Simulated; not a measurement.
# P: a strain scan

The task, for P: see how energy and stress answer to the strain pattern (1, 1, 0, 0, 0, 0).

Computed with an electronic-structure code (DFT PBEsol, scalar-relativistic, plane waves, PAW, unless a step's input says otherwise).

2 further runs of the same task are left out: 1 that didn't finish, 1 set aside as unsound or not needed. Runs told in other sessions of the task aren't counted.

### Step 1. The system as given

The structure is tetragonal, space group P4/mmm (No. 123). Conventional cell: a = 2.435 Å, b = 2.435 Å, c = 2.396 Å, α = 90.00°, β = 90.00°, γ = 90.00°. Around P (site symmetry 4/mmm) lie 6 P at 2.40 to 2.43 Å.

As a file:

```cif
data_structure
_symmetry_space_group_name_H-M 'P4/mmm'
_symmetry_Int_Tables_number 123
_cell_length_a 2.4347
_cell_length_b 2.4347
_cell_length_c 2.3965
_cell_angle_alpha 90.000
_cell_angle_beta 90.000
_cell_angle_gamma 90.000
_cell_volume 14.21
loop_
_atom_site_label
_atom_site_type_symbol
_atom_site_symmetry_multiplicity
_atom_site_Wyckoff_symbol
_atom_site_fract_x
_atom_site_fract_y
_atom_site_fract_z
_atom_site_occupancy
P1 P 1 b 0.00000 0.00000 0.50000 1
```

It goes back to an entry of the Materials Project, which need not be the stable form.

This cell was relaxed beforehand with the same method: volume 14.21 Å³/atom, gap on the mesh none (metal).

### Step 2. Zero of energy

The reference gives a free energy of -1480.1154 eV, pressure -0.25 GPa, largest force 0.000 eV/Å and gap on the mesh none (metal). It was computed beforehand with the settings of the runs below.

### Step 3. Next: a strain scan

The cell is strained by ε times the Voigt pattern (1, 1, 0, 0, 0, 0) (xx, yy, zz, yz, xz, xy; engineering shear), with fractional coordinates fixed (clamped ions). The stress on the pattern is the sum of the stress components weighted by it, tension positive.

### Step 4. Point ε = -0.0400

File input.yaml:

```yaml
crystal:
  lattice:
    - [2.3373476767, 0.0, 0.0052449061]
    - [0.0, 2.3372404694, 0.0]
    - [-0.0095061188, 0.0, 4.7929475526]
  atoms:
    - { symbol: P, position: [0.0, 0.0, 0.25] }
    - { symbol: P, position: [1.0, 0.0, 0.75] }
basis:
  ecutwfc: 420
kpoints:
  mp_grid: { grid: [24, 24, 12] }
hamiltonian:
  xc: pbesol
scf:
  occupations: { method: gaussian, width: 0.15 }
output:
  forces: true
  stress: true
  eigenvalues: true
```

Started as:

```sh
dft run input.yaml --threads 1 --pin off --max-ram 2560MiB --backend cpu --events-out ev --progress --plain --runs-dir out
```

The program printed (excerpt; [...] marks lines left out):

```text
Warning: RAYON_NUM_THREADS=1 ignored (pool sized by the plan → 1); use --threads N
[...]
Pseudopotentials: kind: paw
Pseudopotential: P, paw, valence charge 5, recommended cutoff 420 eV (normal), P.paw
Functional definition: PBEsol
[...]
Crystal: 2 atoms, lattice volume = 26.184 Å³
Basis set: ecut = 420 eV, 509 PW (Γ), exchange–correlation on 32×32×72 points (8 copies of the dense FFT grid, shifted against one another)
Bands: 9, of which v1, the nominal top of the filled ones, is band 5 counted from 1 (4 counted from 0)
Symmetry: 8 space group operations
Space group: P2/m (ITA 10), of the structure as read, at distance tolerance 3.0e-5 Å
k-points: 1898 of 6912
[...]
SCF iter   1: F=—  HF=-1480.031871 eV  |F-HF|=—  |Δ(HF+E_count)|=         —  Δρ=2.20e-3  dr2=4.66e-4  ethr=1.77e-3  ⟨swp⟩=5.6  Hψ=133330  notcnv=0
[...]
SCF iter   6: F=-1480.031863 eV  HF=-1480.031863 eV  |F-HF|=1.98e-10  |Δ(HF+E_count)|=   1.24e-9  Δρ=1.32e-6  dr2=3.49e-10  ethr=5.94e-11  ⟨swp⟩=2.2  Hψ=69309  notcnv=0
[...]
SCF converged after 6 iterations
Free energy (F): -1480.031863 eV
[...]
E sigma→0 (E₀):  -1480.028255 eV
Entropy (-TS):   -0.007217 eV (-3.608 meV/atom)
Fermi energy:    12.704054 eV
[...]
--- Forces (eV/Å), atoms counted from 1 ---
  atom   1  P      0.00000000     0.00000000     0.00000000
  atom   2  P      0.00000000     0.00000000     0.00000000
[...]
--- Stress (GPa, compression-positive) ---
       14.849506       0.000000      -0.000350
        0.000000      14.859384      -0.000000
       -0.000350      -0.000000       6.885598
  P = ⅓ Tr σ = 12.1982 GPa (121.982 kbar)
--- Band table (eV; the first three rows and the last of 1898) ---
  k-point 0: bands = ["-4.9539", "-0.3845", "3.0426", "17.5399", "18.6870", "18.6893", "19.0636", "19.4142", "21.7298"]
[...]
```

Run time: 23 s. Hardware: 1 thread of Intel Xeon Platinum 8375C at 2.90GHz (Ice Lake), shared host; peak memory 0.77 GiB.

### Step 5. Point ε = 0.0300

input.yaml, as its differences from that of step 4:

```diff
@@ -2,5 +2,5 @@
   lattice:
-    - [2.3373476767, 0.0, 0.0052449061]
-    - [0.0, 2.3372404694, 0.0]
-    - [-0.0095061188, 0.0, 4.7929475526]
+    - [2.5077792781, 0.0, 0.0052449061]
+    - [0.0, 2.5076642537, 0.0]
+    - [-0.0101992733, 0.0, 4.7929475526]
   atoms:
```

Started as:

```sh
dft run input.yaml --threads 1 --pin off --max-ram 2560MiB --backend cpu --events-out ev --progress --plain --runs-dir out
```

The program printed (excerpt; [...] marks lines left out):

```text
Warning: 8 symmetry operations that the atoms keep within the bar at which the run's group was sought (crystal.symmetry.tolerance 1.0e-5, or twice it) were not taken beside the 8 unitary ones that the detection took (of a slab, those that keep its plane). If the more symmetric cell is [...]
Warning: RAYON_NUM_THREADS=1 ignored (pool sized by the plan → 1); use --threads N
[...]
Pseudopotentials: kind: paw
Pseudopotential: P, paw, valence charge 5, recommended cutoff 420 eV (normal), P.paw
Functional definition: PBEsol
[...]
Crystal: 2 atoms, lattice volume = 30.141 Å³
Basis set: ecut = 420 eV, 593 PW (Γ), exchange–correlation on 36×36×72 points (8 copies of the dense FFT grid, shifted against one another)
Bands: 9, of which v1, the nominal top of the filled ones, is band 5 counted from 1 (4 counted from 0)
Symmetry: 8 space group operations
Space group: P2/m (ITA 10), of the structure as read, at distance tolerance 3.1e-5 Å
k-points: 1898 of 6912
[...]
SCF iter   1: F=—  HF=-1480.061591 eV  |F-HF|=—  |Δ(HF+E_count)|=         —  Δρ=1.12e-3  dr2=2.36e-4  ethr=1.77e-3  ⟨swp⟩=6.2  Hψ=138202  notcnv=0
[...]
SCF iter   6: F=-1480.061446 eV  HF=-1480.061446 eV  |F-HF|=1.02e-9  |Δ(HF+E_count)|=   1.35e-8  Δρ=2.62e-6  dr2=1.75e-9  ethr=3.32e-10  ⟨swp⟩=4.4  Hψ=94638  notcnv=0
[...]
SCF converged after 6 iterations
Free energy (F): -1480.061446 eV
[...]
E sigma→0 (E₀):  -1480.058042 eV
Entropy (-TS):   -0.006807 eV (-3.403 meV/atom)
Fermi energy:    10.397548 eV
[...]
--- Forces (eV/Å), atoms counted from 1 ---
  atom   1  P      0.00000000     0.00000000     0.00000000
  atom   2  P      0.00000000     0.00000000     0.00000000
[...]
--- Stress (GPa, compression-positive) ---
       -8.784061       0.000000      -0.014760
        0.000000      -8.773684      -0.000000
       -0.014760      -0.000000      -0.597966
  P = ⅓ Tr σ = -6.0519 GPa (-60.519 kbar)
--- Band table (eV; the first three rows and the last of 1898) ---
  k-point 0: bands = ["-5.7507", "-0.9873", "1.9465", "14.6348", "14.6366", "16.5102", "16.9298", "17.3400", "17.7665"]
[...]
```

Run time: 41 s. Hardware: 1 thread of Intel Xeon Platinum 8375C at 2.90GHz (Ice Lake), shared host; peak memory 0.83 GiB.

### Step 6. Point ε = -0.0200

input.yaml, as its differences from that of step 5:

```diff
@@ -2,5 +2,5 @@
   lattice:
-    - [2.5077792781, 0.0, 0.0052449061]
-    - [0.0, 2.5076642537, 0.0]
-    - [-0.0101992733, 0.0, 4.7929475526]
+    - [2.3860424199, 0.0, 0.0052449061]
+    - [0.0, 2.3859329792, 0.0]
+    - [-0.009704163, 0.0, 4.7929475526]
   atoms:
```

Started as:

```sh
dft run input.yaml --threads 1 --pin off --max-ram 2560MiB --backend cpu --events-out ev --progress --plain --runs-dir out
```

The program printed (excerpt; [...] marks lines left out):

```text
[...]
SCF converged after 6 iterations
Free energy (F): -1480.100543 eV
[...]
E sigma→0 (E₀):  -1480.096656 eV
Entropy (-TS):   -0.007775 eV (-3.887 meV/atom)
Fermi energy:    11.987787 eV
[...]
--- Forces (eV/Å), atoms counted from 1 ---
  atom   1  P      0.00000000     0.00000000     0.00000000
  atom   2  P      0.00000000     0.00000000     0.00000000
[...]
--- Stress (GPa, compression-positive) ---
        5.617406       0.000000      -0.007969
        0.000000       5.627574      -0.000000
       -0.007969      -0.000000       4.547245
  P = ⅓ Tr σ = 5.2641 GPa (52.641 kbar)
--- Band table (eV; the first three rows and the last of 1898) ---
  k-point 0: bands = ["-5.1879", "-0.5593", "2.7176", "17.2418", "17.4360", "17.4382", "18.6024", "18.6579", "20.5050"]
[...]
```

Run time: 31 s. Hardware: 1 thread of Intel Xeon Platinum 8375C at 2.90GHz (Ice Lake), shared host; peak memory 0.79 GiB.

### Step 7. At ε = 0.0100

input.yaml, as its differences from that of step 6:

```diff
@@ -2,5 +2,5 @@
   lattice:
-    - [2.3860424199, 0.0, 0.0052449061]
-    - [0.0, 2.3859329792, 0.0]
-    - [-0.009704163, 0.0, 4.7929475526]
+    - [2.4590845348, 0.0, 0.0052449061]
+    - [0.0, 2.4589717439, 0.0]
+    - [-0.0100012292, 0.0, 4.7929475526]
   atoms:
```

Started as:

```sh
dft run input.yaml --threads 1 --pin off --max-ram 2560MiB --backend cpu --events-out ev --progress --plain --runs-dir out
```

The program printed (excerpt; [...] marks lines left out):

```text
Warning: 8 symmetry operations that the atoms keep within the bar at which the run's group was sought (crystal.symmetry.tolerance 1.0e-5, or twice it) were not taken beside the 8 unitary ones that the detection took (of a slab, those that keep its plane). If the more symmetric cell is [...]
Warning: RAYON_NUM_THREADS=1 ignored (pool sized by the plan → 1); use --threads N
[...]
Pseudopotentials: kind: paw
Pseudopotential: P, paw, valence charge 5, recommended cutoff 420 eV (normal), P.paw
Functional definition: PBEsol
[...]
Crystal: 2 atoms, lattice volume = 28.982 Å³
Basis set: ecut = 420 eV, 537 PW (Γ), exchange–correlation on 36×36×72 points (8 copies of the dense FFT grid, shifted against one another)
Bands: 9, of which v1, the nominal top of the filled ones, is band 5 counted from 1 (4 counted from 0)
Symmetry: 8 space group operations
Space group: P2/m (ITA 10), of the structure as read, at distance tolerance 3.1e-5 Å
k-points: 1898 of 6912
[...]
SCF iter   1: F=—  HF=-1480.107154 eV  |F-HF|=—  |Δ(HF+E_count)|=         —  Δρ=1.30e-3  dr2=2.73e-4  ethr=1.77e-3  ⟨swp⟩=5.9  Hψ=135518  notcnv=0
[...]
SCF iter   6: F=-1480.107015 eV  HF=-1480.107015 eV  |F-HF|=1.98e-10  |Δ(HF+E_count)|=   2.58e-9  Δρ=1.40e-6  dr2=3.72e-10  ethr=7.13e-11  ⟨swp⟩=2.8  Hψ=79149  notcnv=0
[...]
SCF converged after 6 iterations
Free energy (F): -1480.107015 eV
[...]
E sigma→0 (E₀):  -1480.103587 eV
Entropy (-TS):   -0.006857 eV (-3.429 meV/atom)
Fermi energy:    11.047952 eV
[...]
--- Forces (eV/Å), atoms counted from 1 ---
  atom   1  P      0.00000000     0.00000000     0.00000000
  atom   2  P      0.00000000     0.00000000     0.00000000
[...]
--- Stress (GPa, compression-positive) ---
       -3.699260       0.000000      -0.010673
        0.000000      -3.687689      -0.000000
       -0.010673      -0.000000      -0.075189
  P = ⅓ Tr σ = -2.4874 GPa (-24.874 kbar)
--- Band table (eV; the first three rows and the last of 1898) ---
  k-point 0: bands = ["-5.5292", "-0.8162", "2.2462", "15.7031", "15.7050", "16.7995", "17.5961", "17.8639", "18.8108"]
[...]
```

Wall time 51 s (1 thread of Intel Xeon Platinum 8375C at 2.90GHz (Ice Lake), shared host); peak memory 0.82 GiB.

### Step 8. All points together

Collected from the runs (energy zero: the undisturbed cell):

```tsv
ε	ΔE (meV/atom)	stress on the pattern (GPa)	pressure (GPa)
-0.0400	41.8	-29.71	12.2
-0.0200	7.4	-11.24	5.3
0.0000	0.0	1.95	-0.3
0.0100	4.2	7.39	-2.5
0.0300	27.0	17.56	-6.1
```

### Step 9. What came out

```
                                                              quantity    value
slope of the stress at ε = 0, from the points at -0.0200, 0 and 0.0100  582 GPa
```

The slope of the stress at zero strain, 582 GPa, estimates C11 + C22 + 2 C12 with clamped ions in this Cartesian frame; letting the atoms relax could not make it stiffer. No sampled point lies below the undisturbed cell.
